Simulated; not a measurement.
# K2SnHgTe4: one candidate structure

Aim: relax K2SnHgTe4 from this start, structure listed in a database for this formula (I-42m, No. 121), and see where it ends.

Method: DFT PBE, scalar-relativistic, plane waves, PAW.

1 further run of the same task is left out (it didn't finish).

## Step 1: The structure to begin with

Symmetry: I-42m, No. 121, tetragonal system. Conventional cell: a = 8.787 Å, b = 8.787 Å, c = 7.472 Å, α = 90.00°, β = 90.00°, γ = 90.00°. K (site symmetry 222) has 8 Te at 3.70 to 3.79 Å and 2 K at 3.74 Å as nearest neighbours. Sn (site symmetry -42m) is surrounded by 4 Te at 2.81 Å. Hg (site symmetry -42m) is surrounded by 4 Te at 2.93 Å. Te (site symmetry m) is surrounded by 1 Sn at 2.81 Å and 1 Hg at 2.93 Å and 4 K at 3.70 to 3.79 Å.

As a file:

```
K Sn Hg Te
1.0
    -4.39353    4.39353    3.73584
     4.39353   -4.39353    3.73584
     4.39353    4.39353   -3.73584
K Sn Hg Te
2 1 1 4
Cartesian
  0.0000 4.3935 0.0000
  4.3935 0.0000 0.0000
  0.0000 0.0000 0.0000
  0.0000 0.0000 3.7358
  1.5410 -1.5410 5.6948
  -1.5410 1.5410 5.6948
  2.8525 2.8525 -1.9589
  1.5410 1.5410 1.7769
```

## Step 2: Quick check of gap, pressure and forces

Input file input.yaml:

```yaml
crystal:
  lattice:
    - [-4.393529, 4.393529, 3.735838]
    - [4.393529, -4.393529, 3.735838]
    - [4.393529, 4.393529, -3.735838]
  atoms:
    - { symbol: K, position: [0.5, 0.0, 0.5] }
    - { symbol: K, position: [0.0, 0.5, 0.5] }
    - { symbol: Sn, position: [0.0, 0.0, 0.0] }
    - { symbol: Hg, position: [0.5, 0.5, 0.0] }
    - { symbol: Te, position: [0.586807, 0.937555, 0.0] }
    - { symbol: Te, position: [0.937555, 0.586807, 0.0] }
    - { symbol: Te, position: [0.062445, 0.062445, 0.649252] }
    - { symbol: Te, position: [0.413193, 0.413193, 0.350748] }
basis:
  ecutwfc: 420
kpoints:
  mp_grid: { grid: [4, 4, 4] }
hamiltonian:
  xc: pbe
scf:
  occupations: { method: gaussian, width: 0.1 }
  lower_state_search: "off"
output:
  forces: true
  stress: true
  eigenvalues: true
```

The run is started by

```bash
dft run input.yaml --threads 1 --pin off --max-ram 2560MiB --backend cpu --events-out ev --progress --plain --runs-dir out
```

Log, cut to the lines that bear on the results:

```text
[...]
SCF converged after 7 iterations
Free energy (F): -50837.597663 eV
[...]
E sigma→0 (E₀):  -50837.597658 eV
Entropy (-TS):   -0.000011 eV (-0.001 meV/atom)
Fermi energy:    6.447366 eV
[...]
--- Forces (eV/Å), atoms counted from 1 ---
  atom   1  K     -0.00000000     0.00000000     0.00000000
  atom   2  K      0.00000000     0.00000000     0.00000000
  atom   3  Sn    -0.00000000     0.00000000    -0.00000000
  atom   4  Hg    -0.00000000     0.00000000     0.00000000
  atom   5  Te    -0.00702155     0.00702155     0.01102107
  atom   6  Te     0.00702155    -0.00702155     0.01102107
  atom   7  Te     0.00702155     0.00702155    -0.01102107
  atom   8  Te    -0.00702155    -0.00702155    -0.01102107
[...]
--- Stress (GPa, compression-positive) ---
        0.029468       0.000000      -0.000000
        0.000000       0.029468      -0.000000
        0.000000      -0.000000       0.005103
  P = ⅓ Tr σ = 0.0213 GPa (0.213 kbar)
--- Band table (eV; the first three rows and the last of 13) ---
[...]
```

Run time: 18 s. Hardware: 1 thread of Arm Neoverse V2, shared host; peak memory 0.58 GiB.

The probe gives pressure 0.0 GPa, largest force 0.01 eV/Å, gap on this mesh 0.48 eV. The gap decides the next run's mesh: 6×6×6 points and a smearing of 0.02 eV.

## Step 3: The relaxation

input.yaml: that of step 2 with these lines changed.

```diff
@@ -17,3 +17,3 @@
 kpoints:
-  mp_grid: { grid: [4, 4, 4] }
+  mp_grid: { grid: [6, 6, 6] }
 hamiltonian:
@@ -21,4 +21,3 @@
 scf:
-  occupations: { method: gaussian, width: 0.1 }
-  lower_state_search: "off"
+  occupations: { method: gaussian, width: 0.02 }
 output:
@@ -27 +26,6 @@
   eigenvalues: true
+relax:
+  adjacent_minimum: "off"
+  f_tol: 0.01
+  max_steps: 80
+  cell: { stress_tol: 0.05 }
```

The run is started by

```bash
dft run input.yaml --threads 1 --pin off --max-ram 2560MiB --backend cpu --events-out ev --progress --plain --runs-dir out
```

Log, cut to the lines that bear on the results:

```text
Warning: RAYON_NUM_THREADS=1 ignored (pool sized by the plan → 1); use --threads N
[...]
Pseudopotentials: kind: paw
Pseudopotential: K, paw, valence charge 9, recommended cutoff 420 eV (normal), K.paw
Pseudopotential: Sn, paw, valence charge 14, recommended cutoff 420 eV (normal), Sn.paw
Pseudopotential: Hg, paw, valence charge 20, recommended cutoff 420 eV (normal), Hg.paw
Pseudopotential: Te, paw, valence charge 16, recommended cutoff 420 eV (normal), Te.paw
Functional definition: PBE
[...]
Crystal: 8 atoms, lattice volume = 288.453 Å³
Basis set: ecut = 420 eV, 5601 PW (Γ), exchange–correlation on 100×100×100 points (8 copies of the dense FFT grid, shifted against one another)
Bands: 70, of which v1, the nominal top of the filled ones, is band 58 counted from 1 (57 counted from 0)
Symmetry: 8 space group operations
[...]
  F+E_penalty+E_count = -50837.59711037 eV   max|allowed force component| = 2.063e-3 eV/Å   (the final SCF, on the basis selected at the relaxed cell)
  cell:  # Å, volume = 288.9388 Å³
    - [-4.397127075331446, 4.397127075331446, 3.7360080203400696]
    - [4.397127075331446, -4.397127075331446, 3.7360080203400696]
    - [4.397127075331446, 4.397127075331446, -3.7360080203400696]
  atoms:
    - { symbol: K, position: [0.5000000000000001, -9.411527660374003e-35, 0.5000000000000001] }
    - { symbol: K, position: [6.169312712431752e-21, 0.5000000000000001, 0.5000000000000001] }
    - { symbol: Sn, position: [6.1693127124317635e-21, -8.767120664901659e-35, 6.1693127124316754e-21] }
    - { symbol: Hg, position: [0.5000000000000001, 0.5000000000000001, 6.1693127124318846e-21] }
    - { symbol: Te, position: [0.5874528613894587, 0.9376755309426972, 0.0] }
    - { symbol: Te, position: [0.9376755309426972, 0.5874528613894587, 0.0] }
    - { symbol: Te, position: [0.062324469057302934, 0.062324469057302934, 0.6497773304467617] }
    - { symbol: Te, position: [0.4125471386105415, 0.4125471386105415, 0.35022266955323855] }
```

Run time: 2.8 min. Hardware: 1 thread of Arm Neoverse V2, shared host; peak memory 0.79 GiB.

The steps of the relaxation:

| step | energy from step 1 (eV/cell) | largest force component (eV/Å) | pressure (GPa) | volume (Å³) |
| --- | --- | --- | --- | --- |
| 1 | 0.0000 | 0.0129 | 0.02 | 288.45 |
| 2 | -0.0002 | 0.0021 | 0.03 | 288.94 |
| 3 | -0.0002 | 0.0021 | 0.03 | 288.94 |

Step 1 is the start. Step 3 repeats the geometry before it on a plane-wave basis chosen anew for that cell, so its energy need not be comparable with the rows above.

Lengths and angles in the start's conventional setting:

|  | before | after | change |
| --- | --- | --- | --- |
| a (Å) | 8.787 | 8.794 | +0.1 % |
| b (Å) | 8.787 | 8.794 | +0.1 % |
| c (Å) | 7.472 | 7.472 | 0.0 % |
| volume (Å³/atom) | 36.06 | 36.12 | +0.2 % |
| shortest distance (Å) | 2.812 | 2.809 | -0.1 % |
| space group (0.01 Å) | I-42m | I-42m | same |

The run keeps the 8 symmetry operations of the start, so it could not have lowered the symmetry.

## Step 4: Results

Formation energies count from the elements, computed with the same settings in runs not shown here.

| quantity | value |
| --- | --- |
| cell (conventional) | a = 8.794 Å, b = 8.794 Å, c = 7.472 Å, α = 90.00°, β = 90.00°, γ = 90.00° |
| space group | I-42m (No. 121) |
| volume | 36.12 Å³/atom |
| gap on the mesh | 0.50 eV |
| formation energy from the elements | -0.568 eV/atom |

In words: The space group stayed I-42m, and from the first guess the volume went from 36.06 to 36.12 Å³/atom. With -0.57 eV/atom it lies under the elements, which doesn't yet make it stable against other compounds of them. Spin-orbit coupling is left out, which matters for the bands of Hg, Te.

The gaps are Kohn-Sham values of a semilocal functional, not quasiparticle or optical gaps. Such gaps usually fall short of the measured ones; spin-orbit coupling, left out here, narrows gaps with Hg, Te, so the two errors partly cancel.
